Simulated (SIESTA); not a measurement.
## HfB in SIESTA: the effect of Hubbard term

HfB:

```
Hf B
1.0
     0.00000    2.31000    2.31000
     2.31000    0.00000    2.31000
     2.31000    2.31000    0.00000
Hf B
1 1
Cartesian
  2.3100 2.3100 2.3100
  0.0000 0.0000 0.0000
```

Alike in all runs:

```yaml
Program: SIESTA 5.4.2
Task: band structure
Functional: PBE
Potentials_or_basis: PseudoDojo 0.4 standard (PBE files)
Basis: DZP (energy shift 0.003 Ry; two zetas on semicore shells)
Grid_cutoff: 800 Ry
Energy_shift: 0.003 Ry
k_mesh: 10 × 10 × 10
Occupations: fermi-dirac, width 0.05 eV
Spin: no spin polarisation
Hubbard_projector_method: 1
U_from_the_first_cycle: yes
```

```tsv
Hubbard term	pressure (GPa)
none	?
Hf d U = 2 eV	36.4
Hf d U = 4 eV	41.5
Hf d U = 6 eV	49.2
Hf d U = 8 eV	56.8
```

Task: What does the run with Hubbard term none give?

Result: Pressure 31.7 GPa.

Worked out: A parabola through the other rows of the pressure, of slope 1.88 GPa per eV there, extrapolates to 31.9 GPa, against the run's 31.7.

Caveats: the pressure on the cell as given is tens of GPa; short orbitals over semicore shells can move pressures by several GPa; the basis of atomic orbitals isn't converged, which shifts pressures, moduli and gaps; U without spin polarisation on a metal has little footing (some runs); the U is typed as a test and isn't derived for this compound (some runs).

Wall times with 2 atoms in the input: PBE band structure, 78 s; PBE+U band structure (4 runs), 5 to 16 min each. They ran on one thread of Intel Xeon 6975P-C (Granite Rapids). Each time covers all that its run computed. The hosts were shared, so the times are rough.
